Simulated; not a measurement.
# ClH₇N₂Si₂: single points with varied inputs, part 2 of 2

Gaussian basis; the settings change from run to run.

**7. BLYP/def2-SVP**

Options: unrestricted orbitals, atoms shaken by 0.03 Å, D3(BJ) dispersion, high accuracy, the search for lower states set to light.

in.yaml

```yaml
crystal:
  periodic: [false, false, false]
  atoms:
    - {symbol: N, position_ang: [-0.613247, 1.133867, 1.490891]}
    - {symbol: Si, position_ang: [-0.890738, 0.908822, -0.186966]}
    - {symbol: Si, position_ang: [0.744536, -0.544431, -0.912286]}
    - {symbol: N, position_ang: [0.547255, -2.015648, -0.217153]}
    - {symbol: Cl, position_ang: [2.463269, 0.422157, -0.432132]}
    - {symbol: H, position_ang: [0.355654, 1.457101, 1.719669]}
    - {symbol: H, position_ang: [-1.270473, 1.593657, 2.064412]}
    - {symbol: H, position_ang: [-2.325626, 0.392622, -0.372255]}
    - {symbol: H, position_ang: [-0.940134, 2.214320, -1.025751]}
    - {symbol: H, position_ang: [0.784449, -0.699653, -2.412076]}
    - {symbol: H, position_ang: [0.169849, -2.016270, 0.763543]}
    - {symbol: H, position_ang: [1.024532, -2.853957, -0.476498]}
basis:
  gaussian: {orbitals: def2-SVP}
magnetization: {spin_polarized: true, initial_magnetization: 0}
hamiltonian: {xc: {name: BLYP}, dispersion: d3bj}
accuracy: high
scf: {lower_state_search: light}
output: {forces: true}
```

On the command line:

```sh
$ dft run in.yaml --threads 4 --pin off --events-out ev --progress --plain --max-ram 10444MiB
```

Standard output, cut to the lines that bear on the results:

```text
Functional definition: BLYP
  name "BLYP"
  cite "Becke, Phys. Rev. A 38, 3098 (1988) doi:10.1103/PhysRevA.38.3098"
  cite "Lee, Yang & Parr, Phys. Rev. B 37, 785 (1988) doi:10.1103/PhysRevB.37.785"
[...]
2607 factors; integrals over basis functions are off by at most 9.9e-9 eV
[...]
mean field -31361.10237191 eV, -1152.4992548489 hartree, gradient 5.7e-8 eV, S^2 0.000000; 0 other end points of the search recorded, 0 dependent functions left out
[...]
reference -31361.10243290 eV, -1152.4992570905 hartree; 33, 33 occupied and 84, 84 virtual orbitals, 2607 factors
Total energy: -31361.81672803 eV, -1152.5255069523 hartree
Atom 0 at    -0.613247     1.133867     1.490891 Å, force     2.315282    -0.573286     0.181838 eV/Å
Atom 1 at    -0.890738     0.908822    -0.186966 Å, force    -1.474172     0.710991    -1.312803 eV/Å
Atom 2 at     0.744536    -0.544431    -0.912286 Å, force    -0.909540     1.626888    -2.331300 eV/Å
Atom 3 at     0.547255    -2.015648    -0.217153 Å, force    -1.416975    -1.531322     2.562023 eV/Å
Atom 4 at     2.463269     0.422157    -0.432132 Å, force     1.776416     0.957130     0.529451 eV/Å
Atom 5 at     0.355654     1.457101     1.719669 Å, force    -0.754487    -0.277738    -0.042028 eV/Å
Atom 6 at    -1.270473     1.593657     2.064412 Å, force    -1.206598     0.863566     1.033512 eV/Å
Atom 7 at    -2.325626     0.392622    -0.372255 Å, force     0.461281    -0.042946     0.152025 eV/Å
Atom 8 at    -0.940134     2.214320    -1.025751 Å, force     0.241585    -0.459637     0.175527 eV/Å
Atom 9 at     0.784449    -0.699653    -2.412076 Å, force     0.016112    -0.048766     0.125737 eV/Å
Atom 10 at     0.169849    -2.016270     0.763543 Å, force     0.473426    -0.303417    -0.941006 eV/Å
Atom 11 at     1.024532    -2.853957    -0.476498 Å, force     0.477671    -0.921462    -0.132976 eV/Å
Dipole moment:    -0.043553    -0.265870     0.379527 e Å
```

It took 5 s on 4 threads of Arm Neoverse V2, shared host; peak memory 0.45 GiB.

Largest force 3.304 eV/Å, dipole 2.24 D, ⟨S²⟩ 0.000.

**8. wPBEh/x2c-TZVPPall**

Set apart from the defaults: multiplicity 3, restricted open-shell orbitals, a point charge of 0.50 e beside it.

in.yaml

```yaml
crystal:
  periodic: [false, false, false]
  atoms:
    - {symbol: N, position_ang: [-0.599155, 1.129218, 1.492133]}
    - {symbol: Si, position_ang: [-0.942938, 0.959388, -0.191760]}
    - {symbol: Si, position_ang: [0.705499, -0.506516, -0.961046]}
    - {symbol: N, position_ang: [0.488230, -2.029672, -0.227651]}
    - {symbol: Cl, position_ang: [2.497937, 0.446039, -0.431695]}
    - {symbol: H, position_ang: [0.337768, 1.394864, 1.756502]}
    - {symbol: H, position_ang: [-1.275481, 1.568122, 2.097340]}
    - {symbol: H, position_ang: [-2.309907, 0.385110, -0.315807]}
    - {symbol: H, position_ang: [-0.913993, 2.213036, -1.006440]}
    - {symbol: H, position_ang: [0.814924, -0.715554, -2.424559]}
    - {symbol: H, position_ang: [0.226914, -2.075726, 0.744797]}
    - {symbol: H, position_ang: [1.047103, -2.823409, -0.497813]}
basis:
  gaussian: {orbitals: x2c-TZVPPall, point_charges: [{charge: 0.50, position_ang: [6.558, -0.471, -0.805]}]}
magnetization: {spin_polarized: false, initial_magnetization: 2}
hamiltonian: {xc: {name: wPBEh}}
output: {forces: true}
```

Launched as before.

Standard output, cut to the lines that bear on the results:

```text
Functional definition: wPBEh
  name "wPBEh"
  cite "Heyd, Scuseria & Ernzerhof, J. Chem. Phys. 118, 8207 (2003) doi:10.1063/1.1564060"
  cite "Krukau, Vydrov, Izmaylov & Scuseria, J. Chem. Phys. 125, 224106 (2006) doi:10.1063/1.2404663"
  cite "Heyd & Scuseria, J. Chem. Phys. 120, 7274 (2004) doi:10.1063/1.1668634"
  cite "Ernzerhof & Perdew, J. Chem. Phys. 109, 3313 (1998) doi:10.1063/1.476928"
  cite "Perdew, Burke & Ernzerhof, Phys. Rev. Lett. 77, 3865 (1996) doi:10.1103/PhysRevLett.77.3865"
  parent pbe
[...]
1631 factors; their error is unknown
130 factors; integrals over basis functions are off by at most 4.1e-7 eV
[...]
mean field -31432.96000449 eV, -1155.1399741396 hartree, gradient 1.7e-5 eV, S^2 2.000000; 10 other end points of the search recorded, 0 dependent functions left out
[...]
Atom 2 at     0.705499    -0.506516    -0.961046 Å, force    -0.227991    -0.444159    -0.128341 eV/Å
Atom 3 at     0.488230    -2.029672    -0.227651 Å, force    -0.102399     0.091778     0.254083 eV/Å
Atom 4 at     2.497937     0.446039    -0.431695 Å, force     0.660117     0.393916    -0.114616 eV/Å
Atom 5 at     0.337768     1.394864     1.756502 Å, force     0.302313     0.010581     0.004274 eV/Å
Atom 6 at    -1.275481     1.568122     2.097340 Å, force    -0.688421    -0.319709     0.753821 eV/Å
Atom 7 at    -2.309907     0.385110    -0.315807 Å, force     0.051182     0.059792     0.371265 eV/Å
Atom 8 at    -0.913993     2.213036    -1.006440 Å, force     0.674316    -0.000892     0.045537 eV/Å
Atom 9 at     0.814924    -0.715554    -2.424559 Å, force     0.239211     0.052364     0.029659 eV/Å
Atom 10 at     0.226914    -2.075726     0.744797 Å, force     0.096407     0.026349    -0.011910 eV/Å
Atom 11 at     1.047103    -2.823409    -0.497813 Å, force    -0.210434    -0.140038    -0.271175 eV/Å
Dipole moment:    -0.314379    -0.030607     0.480337 e Å
```

Wall time 32 s (4 threads of Arm Neoverse V2, shared host); peak memory 1.5 GiB.

Largest force 1.357 eV/Å, dipole 2.76 D.

**9. BHLYP/cc-pVTZ**

This run has atoms shaken by 0.15 Å, a point charge of 2.00 e beside it, high accuracy.

in.yaml

```yaml
crystal:
  periodic: [false, false, false]
  atoms:
    - {symbol: N, position_ang: [-0.673154, 0.831897, 1.400250]}
    - {symbol: Si, position_ang: [-0.935310, 1.070186, -0.215622]}
    - {symbol: Si, position_ang: [0.746455, -0.440672, -0.917282]}
    - {symbol: N, position_ang: [0.174377, -2.105131, -0.328206]}
    - {symbol: Cl, position_ang: [2.662863, 0.216071, -0.311845]}
    - {symbol: H, position_ang: [0.205255, 1.417749, 1.747992]}
    - {symbol: H, position_ang: [-1.110295, 1.624051, 2.117079]}
    - {symbol: H, position_ang: [-2.391519, 0.555195, -0.449906]}
    - {symbol: H, position_ang: [-0.941277, 2.220448, -1.199884]}
    - {symbol: H, position_ang: [0.716756, -0.762009, -2.416706]}
    - {symbol: H, position_ang: [0.341238, -2.159303, 0.724212]}
    - {symbol: H, position_ang: [1.080340, -2.948246, -0.689080]}
basis:
  gaussian: {orbitals: cc-pVTZ, point_charges: [{charge: 2.00, position_ang: [7.255, 0.978, 0.932]}]}
hamiltonian: {xc: {name: BHLYP}}
accuracy: high
output: {forces: true}
```

The command is unchanged.

Standard output, cut to the lines that bear on the results:

```text
Functional definition: BHLYP
  name "BHLYP"
  cite "Becke, J. Chem. Phys. 98, 1372 (1993) doi:10.1063/1.464304"
  cite "Becke, Phys. Rev. A 38, 3098 (1988) doi:10.1103/PhysRevA.38.3098"
  cite "Lee, Yang & Parr, Phys. Rev. B 37, 785 (1988) doi:10.1103/PhysRevB.37.785"
[...]
4691 factors; integrals over basis functions are off by at most 2.1e-8 eV
[...]
mean field -31372.79713274 eV, -1152.9290293825 hartree, gradient 2.8e-8 eV, S^2 0.000000; 0 other end points of the search recorded, 0 dependent functions left out
[...]
reference -31372.79716829 eV, -1152.9290306889 hartree; 33, 33 occupied and 227, 227 virtual orbitals, 4691 factors
Total energy: -31372.79716829 eV, -1152.9290306889 hartree
Atom 0 at    -0.673154     0.831897     1.400250 Å, force     2.115994     6.604688     7.326361 eV/Å
Atom 1 at    -0.935310     1.070186    -0.215622 Å, force    -2.137590    -0.930358    -3.893161 eV/Å
Atom 2 at     0.746455    -0.440672    -0.917282 Å, force    -2.617674    -2.868086    -1.295861 eV/Å
Atom 3 at     0.174377    -2.105131    -0.328206 Å, force     5.849000    -1.491503     0.506897 eV/Å
Atom 4 at     2.662863     0.216071    -0.311845 Å, force     0.679576     0.084035     0.172486 eV/Å
Atom 5 at     0.205255     1.417749     1.747992 Å, force    -0.911648    -2.624403    -1.675614 eV/Å
Atom 6 at    -1.110295     1.624051     2.117079 Å, force    -0.558144    -3.196610    -2.426221 eV/Å
Atom 7 at    -2.391519     0.555195    -0.449906 Å, force     1.421939     0.148141     0.096686 eV/Å
Atom 8 at    -0.941277     2.220448    -1.199884 Å, force     0.438952     0.177912     1.015775 eV/Å
Atom 9 at     0.716756    -0.762009    -2.416706 Å, force     0.640698     0.602745     0.897033 eV/Å
Atom 10 at     0.341238    -2.159303     0.724212 Å, force    -0.763677     0.046249    -1.929796 eV/Å
Atom 11 at     1.080340    -2.948246    -0.689080 Å, force    -3.934057     3.502494     1.300346 eV/Å
Dipole moment:    -0.582329     0.297907     0.330354 e Å
```

Wall time 21 s (4 threads of Arm Neoverse V2, shared host); peak memory 2.1 GiB.

Largest force 10.088 eV/Å, dipole 3.52 D.

**10. rPW86-PBE/6-31G***

Set apart from the defaults: atoms shaken by 0.15 Å, D3(BJ) dispersion, high accuracy.

in.yaml

```yaml
crystal:
  periodic: [false, false, false]
  atoms:
    - {symbol: N, position_ang: [-0.362903, 1.059447, 1.260110]}
    - {symbol: Si, position_ang: [-0.634268, 0.994960, -0.346876]}
    - {symbol: Si, position_ang: [0.579825, -0.785854, -0.647850]}
    - {symbol: N, position_ang: [0.588973, -1.992560, -0.092233]}
    - {symbol: Cl, position_ang: [2.436646, 0.322964, -0.448275]}
    - {symbol: H, position_ang: [0.319688, 1.570057, 1.905986]}
    - {symbol: H, position_ang: [-1.237240, 1.434563, 2.492137]}
    - {symbol: H, position_ang: [-2.027233, 0.355904, -0.244381]}
    - {symbol: H, position_ang: [-0.869362, 2.046198, -0.808481]}
    - {symbol: H, position_ang: [0.847972, -0.815865, -2.594784]}
    - {symbol: H, position_ang: [0.356659, -1.812124, 0.803549]}
    - {symbol: H, position_ang: [1.095805, -2.638911, -0.852805]}
basis:
  gaussian: {orbitals: "6-31G*"}
hamiltonian: {xc: {name: rPW86-PBE}, dispersion: d3bj}
accuracy: high
output: {forces: true}
```

The command is unchanged.

Standard output, cut to the lines that bear on the results:

```text
Functional definition: rPW86-PBE
  name "rPW86-PBE"
  cite "Murray, Lee & Langreth, J. Chem. Theory Comput. 5, 2754 (2009) doi:10.1021/ct900365q"
  cite "Perdew, Burke & Ernzerhof, Phys. Rev. Lett. 77, 3865 (1996) doi:10.1103/PhysRevLett.77.3865"
  parent pbe
[...]
2305 factors; integrals over basis functions are off by at most 7.0e-9 eV
[...]
mean field -31393.28268736 eV, -1153.6818596291 hartree, gradient 3.0e-8 eV, S^2 0.000000; 0 other end points of the search recorded, 0 dependent functions left out
[...]
reference -31393.28270186 eV, -1153.6818601620 hartree; 33, 33 occupied and 68, 68 virtual orbitals, 2305 factors
Total energy: -31393.66050993 eV, -1153.6957443526 hartree
Atom 0 at    -0.362903     1.059447     1.260110 Å, force     0.381883     1.658109    10.243217 eV/Å
Atom 1 at    -0.634268     0.994960    -0.346876 Å, force    -1.868744    -9.476334     3.038251 eV/Å
Atom 2 at     0.579825    -0.785854    -0.647850 Å, force     2.406696    28.526441   -18.279460 eV/Å
Atom 3 at     0.588973    -1.992560    -0.092233 Å, force     1.476349   -26.976914     5.597334 eV/Å
Atom 4 at     2.436646     0.322964    -0.448275 Å, force     0.601166     0.079239     0.379535 eV/Å
Atom 5 at     0.319688     1.570057     1.905986 Å, force    -0.029289    -0.996703    -2.194752 eV/Å
Atom 6 at    -1.237240     1.434563     2.492137 Å, force     1.161816    -1.067962    -3.673860 eV/Å
Atom 7 at    -2.027233     0.355904    -0.244381 Å, force     0.042318     0.063313    -0.494669 eV/Å
Atom 8 at    -0.869362     2.046198    -0.808481 Å, force    -1.734758    10.658890    -5.842335 eV/Å
Atom 9 at     0.847972    -0.815865    -2.594784 Å, force    -0.641706    -0.489355     2.525328 eV/Å
Atom 10 at     0.356659    -1.812124     0.803549 Å, force    -0.503152    -2.111380     5.169405 eV/Å
Atom 11 at     1.095805    -2.638911    -0.852805 Å, force    -1.292578     0.132656     3.532006 eV/Å
Dipole moment:    -0.312912    -0.379390     0.491845 e Å
```

Run time: 8.5 s. Hardware: 4 threads of Arm Neoverse V2, shared host; peak memory 0.46 GiB.

Largest force 33.966 eV/Å, dipole 3.34 D.

**11. All runs side by side**

```tsv
level	charge	multiplicity	geometry	functions	energy (eV)	time
RPA/6-31++G**	0	1	shaken	149	-31320.378	4.2 s
wPBEh/def2-TZVPP	0	1	relaxed	286	-31364.706	7.5 s
r2SCAN50/cc-pVTZ	-1	2	relaxed	260	-31371.106	19 s
HSE06/6-31G	1	2	shaken	71	-31345.444	6.5 s
revPBE0/def2-SVPD	1	2	relaxed	171	-31349.458	7.5 s
BLYP/def2-SVP	0	1	shaken	117	-31361.817	5 s
wPBEh/x2c-TZVPPall	0	3	relaxed, point charge	286	-31432.960	32 s
BHLYP/cc-pVTZ	0	1	shaken, point charge	260	-31372.797	21 s
rPW86-PBE/6-31G*	0	1	shaken	101	-31393.661	8.5 s
```

**12. What came out**

What follows sums up all 2 parts.

| quantity | value |
| --- | --- |
| runs | 9 |
| quickest | RPA/6-31++G**, 4.2 s |
| slowest | wPBEh/x2c-TZVPPall, 32 s |

**Reading.** The runs differ in state or geometry as well as level, so their energies can't be set against each other. wPBEh/x2c-TZVPPall took 8 times as long as RPA/6-31++G**. The jobs differ in tasks and options as well as level. At the PBE0-D4/def2-TZVP geometry and in the same state, runs without warnings or point charges leave forces up to 0.06 eV/Å (wPBEh/def2-TZVPP), against 34.0 eV/Å where the atoms were moved.
